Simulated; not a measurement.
# Ba: energies, forces and stress near the listed structure, part 2 of 2

A set of self-consistent runs on Ba under random distortions, further strains and shifts, swapped elements, distortions that keep the symmetry, to map its energy surface near the listed cell.

DFT PBE, scalar-relativistic, plane waves, PAW. The steps go on from the part before.

## 7. Random moves and strain, cell strained

Against the listed cell: strain xx, yy, zz, yz, xz, xy = +1.0, -0.1, -1.8, +1.8, +3.0, +0.0 %.

Input file input.yaml:

```yaml
crystal:
  lattice:
    - [3.958030854, -0.0008227207, 0.1175315262]
    - [-0.0008227207, 3.9146225436, 0.0707539788]
    - [0.1175315262, 0.0707539788, 3.847472865]
  atoms:
    - { symbol: Ba, position: [0.0, 0.0, 0.0] }
basis:
  ecutwfc: 420
kpoints:
  mp_grid: { grid: [10, 10, 10] }
hamiltonian:
  xc: pbe
scf:
  occupations: { method: gaussian, width: 0.1 }
output:
  forces: true
  stress: true
  eigenvalues: true
  populations: true
```

Launch:

```bash
> dft run input.yaml --threads 1 --pin off --max-ram 1331MiB --backend cpu --events-out ev --progress --plain --runs-dir out
```

The program printed (excerpt; [...] marks lines left out):

```text
Warning: RAYON_NUM_THREADS=1 ignored (pool sized by the plan → 1); use --threads N
[...]
Pseudopotentials: kind: paw
Pseudopotential: Ba, paw, valence charge 10, recommended cutoff 420 eV (normal), Ba.paw
Functional definition: PBE
[...]
Crystal: 1 atoms, lattice volume = 59.540 Å³
Basis set: ecut = 420 eV, 1173 PW (Γ), exchange–correlation on 54×54×54 points (8 copies of the dense FFT grid, shifted against one another)
Bands: 9, of which v1, the nominal top of the filled ones, is band 5 counted from 1 (4 counted from 0)
Symmetry: 2 space group operations
Space group: P-1 (ITA 2), of the structure as read, at distance tolerance 3.9e-5 Å
k-points: 504 of 1000
[...]
SCF iter   1: F=—  HF=-5949.237305 eV  |F-HF|=—  |Δ(HF+E_count)|=         —  Δρ=1.81e-3  dr2=5.50e-3  ethr=1.77e-3  ⟨swp⟩=7.3  Hψ=43970  notcnv=0
[...]
SCF iter   6: F=-5949.236442 eV  HF=-5949.236442 eV  |F-HF|=1.98e-8  |Δ(HF+E_count)|=   3.63e-7  Δρ=6.16e-6  dr2=3.38e-8  ethr=1.00e-9  ⟨swp⟩=4.8  Hψ=32170  notcnv=0
[...]
SCF converged after 6 iterations
Free energy (F): -5949.236442 eV
[...]
E sigma→0 (E₀):  -5949.234250 eV
Entropy (-TS):   -0.004384 eV (-4.384 meV/atom)
Fermi energy:    6.205673 eV
[...]
--- Forces (eV/Å), atoms counted from 1 ---
  atom   1  Ba     0.00000000     0.00000000     0.00000000
[...]
--- Stress (GPa, compression-positive) ---
       -0.166144      -0.004851       0.309054
       -0.004851       0.132182       0.176235
        0.309054       0.176235       0.779228
  P = ⅓ Tr σ = 0.2484 GPa (2.484 kbar)
--- Band table (eV; the first three rows and the last of 504) ---
  k-point 0: bands = ["-22.9106", "-7.7526", "-7.7227", "-7.6716", "3.6191", "6.2376", "6.2522", "11.1091", "11.1678"]
[...]
--- Löwdin populations: 1 site ---
  site symbol       q [e]
     0     Ba      9.0540
  spilling = 0.094602 (of n_electrons = 10.000000)
```

It took 51 s on 1 thread of an x86-64 CPU, shared host; peak memory 0.55 GiB.

By site:

| atom | Löwdin electrons |
| --- | --- |
| Ba1 | 9.05 |

The Löwdin counts miss 0.95 of the 10 electrons, which the atomic orbitals do not span, so they are no charges.

## 8. A distortion that keeps the symmetry

The change: strain xx, yy, zz, yz, xz, xy = +3.2, +3.2, +3.2, +0.0, +0.0, +0.0 %.

Input file input.yaml:

```yaml
crystal:
  lattice:
    - [4.0436721594, 0.0, 0.0]
    - [0.0, 4.0436721594, 0.0]
    - [0.0, 0.0, 4.0436721594]
  atoms:
    - { symbol: Ba, position: [0.0, 0.0, 0.0] }
basis:
  ecutwfc: 420
kpoints:
  mp_grid: { grid: [12, 12, 12] }
hamiltonian:
  xc: pbe
scf:
  occupations: { method: gaussian, width: 0.1 }
output:
  forces: true
  stress: true
  eigenvalues: true
```

Launch:

```bash
> dft run input.yaml --threads 1 --pin off --max-ram 1331MiB --backend cpu --events-out ev --progress --plain --runs-dir out
```

The program printed (excerpt; [...] marks lines left out):

```text
Warning: RAYON_NUM_THREADS=1 ignored (pool sized by the plan → 1); use --threads N
[...]
[... 3 set-up lines as earlier in the session ...]
[...]
Crystal: 1 atoms, lattice volume = 66.119 Å³
Basis set: ecut = 420 eV, 1309 PW (Γ), exchange–correlation on 60×60×60 points (8 copies of the dense FFT grid, shifted against one another)
Bands: 9, of which v1, the nominal top of the filled ones, is band 5 counted from 1 (4 counted from 0)
[... 1 set-up line as earlier in the session ...]
Space group: Pm-3m (ITA 221), of the structure as read, at distance tolerance 4.0e-5 Å
k-points: 84 of 1728
[...]
SCF iter   1: F=—  HF=-5949.231888 eV  |F-HF|=—  |Δ(HF+E_count)|=         —  Δρ=1.56e-3  dr2=4.88e-3  ethr=1.77e-3  ⟨swp⟩=7.5  Hψ=7368  notcnv=0
[...]
SCF iter   6: F=-5949.230967 eV  HF=-5949.230967 eV  |F-HF|=1.55e-8  |Δ(HF+E_count)|=   2.31e-7  Δρ=5.38e-6  dr2=2.53e-8  ethr=1.00e-9  ⟨swp⟩=7.0  Hψ=5149  notcnv=0
[...]
SCF converged after 6 iterations
Free energy (F): -5949.230967 eV
[...]
E sigma→0 (E₀):  -5949.229820 eV
Entropy (-TS):   -0.002294 eV (-2.294 meV/atom)
Fermi energy:    5.429178 eV
[...]
--- Forces (eV/Å), atoms counted from 1 ---
  atom   1  Ba     0.00000000     0.00000000     0.00000000
[...]
--- Stress (GPa, compression-positive) ---
       -0.489745       0.000000       0.000000
        0.000000      -0.489745       0.000000
        0.000000       0.000000      -0.489745
  P = ⅓ Tr σ = -0.4897 GPa (-4.897 kbar)
--- Band table (eV; the first three rows and the last of 84) ---
  k-point 0: bands = ["-23.8222", "-8.7146", "-8.7146", "-8.7146", "2.8582", "5.4990", "5.4990", "9.9472", "9.9472"]
[...]
```

Run time: 7.4 s. Hardware: 1 thread of an x86-64 CPU, shared host; peak memory 0.36 GiB.

## 9. A random distortion, cell strained

Against the listed cell: strain xx, yy, zz, yz, xz, xy = +3.7, +2.9, +3.0, -0.3, +0.0, -0.3 %.

Input file input.yaml:

```yaml
crystal:
  lattice:
    - [4.0624380264, -0.0125758733, 0.0013712011]
    - [-0.0125758733, 4.0300776796, -0.0109304319]
    - [0.0013712011, -0.0109304319, 4.035993433]
  atoms:
    - { symbol: Ba, position: [0.0, 0.0, 0.0] }
basis:
  ecutwfc: 420
kpoints:
  mp_grid: { grid: [10, 10, 10] }
hamiltonian:
  xc: pbe
scf:
  occupations: { method: gaussian, width: 0.1 }
output:
  forces: true
  stress: true
  eigenvalues: true
```

Launch:

```bash
> dft run input.yaml --threads 1 --pin off --max-ram 1331MiB --backend cpu --events-out ev --progress --plain --runs-dir out
```

The program printed (excerpt; [...] marks lines left out):

```text
Warning: RAYON_NUM_THREADS=1 ignored (pool sized by the plan → 1); use --threads N
[...]
[... 3 set-up lines as earlier in the session ...]
[...]
Crystal: 1 atoms, lattice volume = 66.076 Å³
Basis set: ecut = 420 eV, 1315 PW (Γ), exchange–correlation on 60×54×54 points (8 copies of the dense FFT grid, shifted against one another)
Bands: 9, of which v1, the nominal top of the filled ones, is band 5 counted from 1 (4 counted from 0)
[... 1 set-up line as earlier in the session ...]
Space group: P-1 (ITA 2), of the structure as read, at distance tolerance 4.0e-5 Å
k-points: 504 of 1000
[...]
SCF iter   1: F=—  HF=-5949.229331 eV  |F-HF|=—  |Δ(HF+E_count)|=         —  Δρ=1.56e-3  dr2=4.86e-3  ethr=1.77e-3  ⟨swp⟩=7.4  Hψ=44038  notcnv=0
[...]
SCF iter   6: F=-5949.228441 eV  HF=-5949.228441 eV  |F-HF|=2.17e-8  |Δ(HF+E_count)|=   3.13e-7  Δρ=6.43e-6  dr2=3.78e-8  ethr=1.00e-9  ⟨swp⟩=4.5  Hψ=30100  notcnv=0
[...]
SCF converged after 6 iterations
Free energy (F): -5949.228441 eV
[...]
E sigma→0 (E₀):  -5949.225962 eV
Entropy (-TS):   -0.004957 eV (-4.957 meV/atom)
Fermi energy:    5.416559 eV
[...]
--- Forces (eV/Å), atoms counted from 1 ---
  atom   1  Ba     0.00000000     0.00000000     0.00000000
[...]
--- Stress (GPa, compression-positive) ---
       -0.569751      -0.031673       0.003653
       -0.031673      -0.367671      -0.026352
        0.003653      -0.026352      -0.406776
  P = ⅓ Tr σ = -0.4481 GPa (-4.481 kbar)
--- Band table (eV; the first three rows and the last of 504) ---
  k-point 0: bands = ["-23.8160", "-8.7187", "-8.7043", "-8.7008", "2.8623", "5.5018", "5.5039", "9.9358", "9.9457"]
[...]
```

It took 42 s on 1 thread of an x86-64 CPU, shared host; peak memory 0.59 GiB.

## 10. A distortion that keeps the symmetry

The change: strain xx, yy, zz, yz, xz, xy = +4.5, +4.5, +4.5, +0.0, +0.0, +0.0 %.

Input file input.yaml:

```yaml
crystal:
  lattice:
    - [4.093152932, 0.0, 0.0]
    - [0.0, 4.093152932, 0.0]
    - [0.0, 0.0, 4.093152932]
  atoms:
    - { symbol: Ba, position: [0.0, 0.0, 0.0] }
basis:
  ecutwfc: 420
kpoints:
  mp_grid: { grid: [12, 12, 12] }
hamiltonian:
  xc: pbe
scf:
  occupations: { method: gaussian, width: 0.1 }
output:
  forces: true
  stress: true
  eigenvalues: true
```

Launch:

```bash
> dft run input.yaml --threads 1 --pin off --max-ram 1331MiB --backend cpu --events-out ev --progress --plain --runs-dir out
```

The program printed (excerpt; [...] marks lines left out):

```text
Warning: RAYON_NUM_THREADS=1 ignored (pool sized by the plan → 1); use --threads N
[...]
[... 3 set-up lines as earlier in the session ...]
[...]
Crystal: 1 atoms, lattice volume = 68.576 Å³
Basis set: ecut = 420 eV, 1357 PW (Γ), exchange–correlation on 60×60×60 points (8 copies of the dense FFT grid, shifted against one another)
Bands: 9, of which v1, the nominal top of the filled ones, is band 5 counted from 1 (4 counted from 0)
[... 2 set-up lines as earlier in the session ...]
k-points: 84 of 1728
[...]
SCF iter   1: F=—  HF=-5949.222575 eV  |F-HF|=—  |Δ(HF+E_count)|=         —  Δρ=1.49e-3  dr2=4.39e-3  ethr=1.77e-3  ⟨swp⟩=7.6  Hψ=7414  notcnv=0
[...]
SCF iter   6: F=-5949.221945 eV  HF=-5949.221945 eV  |F-HF|=5.32e-9  |Δ(HF+E_count)|=   9.98e-8  Δρ=3.69e-6  dr2=1.00e-8  ethr=1.00e-9  ⟨swp⟩=7.1  Hψ=5152  notcnv=0
[...]
SCF converged after 6 iterations
Free energy (F): -5949.221945 eV
[...]
E sigma→0 (E₀):  -5949.220531 eV
Entropy (-TS):   -0.002828 eV (-2.828 meV/atom)
Fermi energy:    5.168197 eV
[...]
--- Forces (eV/Å), atoms counted from 1 ---
  atom   1  Ba     0.00000000    -0.00000000     0.00000000
[...]
--- Stress (GPa, compression-positive) ---
       -0.679480       0.000000       0.000000
        0.000000      -0.679480       0.000000
        0.000000       0.000000      -0.679480
  P = ⅓ Tr σ = -0.6795 GPa (-6.795 kbar)
--- Band table (eV; the first three rows and the last of 84) ---
  k-point 0: bands = ["-24.1243", "-9.0410", "-9.0410", "-9.0410", "2.6153", "5.2593", "5.2593", "9.5307", "9.5307"]
[...]
```

Wall time 8 s (1 thread of an x86-64 CPU, shared host); peak memory 0.36 GiB.

## 11. Results

What follows sums up all 2 parts.

```
step                                                case  energy (meV/atom)  pressure (GPa)  largest force (eV/Å)  gap on the mesh (eV)
   2                          a change within a subgroup               +0.0             0.5                  0.00                  0.00
   3                     a change within the space group              +2.5*            -0.6                  0.00                  0.00
   5  substitution of an element, cell strained: Ba → Ca                n/a             1.3                  0.00                  0.00
   6              random moves and strain, cell strained              +17.8             1.1                  0.00                  0.00
   7              random moves and strain, cell strained               -6.0             0.2                  0.00                  0.00
   8                a distortion that keeps the symmetry              -1.6*            -0.5                  0.00                  0.00
   9                  a random distortion, cell strained               +2.2            -0.4                  0.00                  0.00
  10                a distortion that keeps the symmetry              +7.7*            -0.7                  0.00                  0.00
```

Energies are counted from step 2, with the smearing taken to zero; a star marks another k mesh, which can shift energies by itself, so starred rows don't rank against the others. Other atoms or functionals have another zero of energy (n/a). A gap of 0.00 means none on the mesh at this level.

With one atom in the cell, moving it shifts the whole crystal, so no force arises from that. The distorted cells of the listed formula and level show no gap on the mesh.
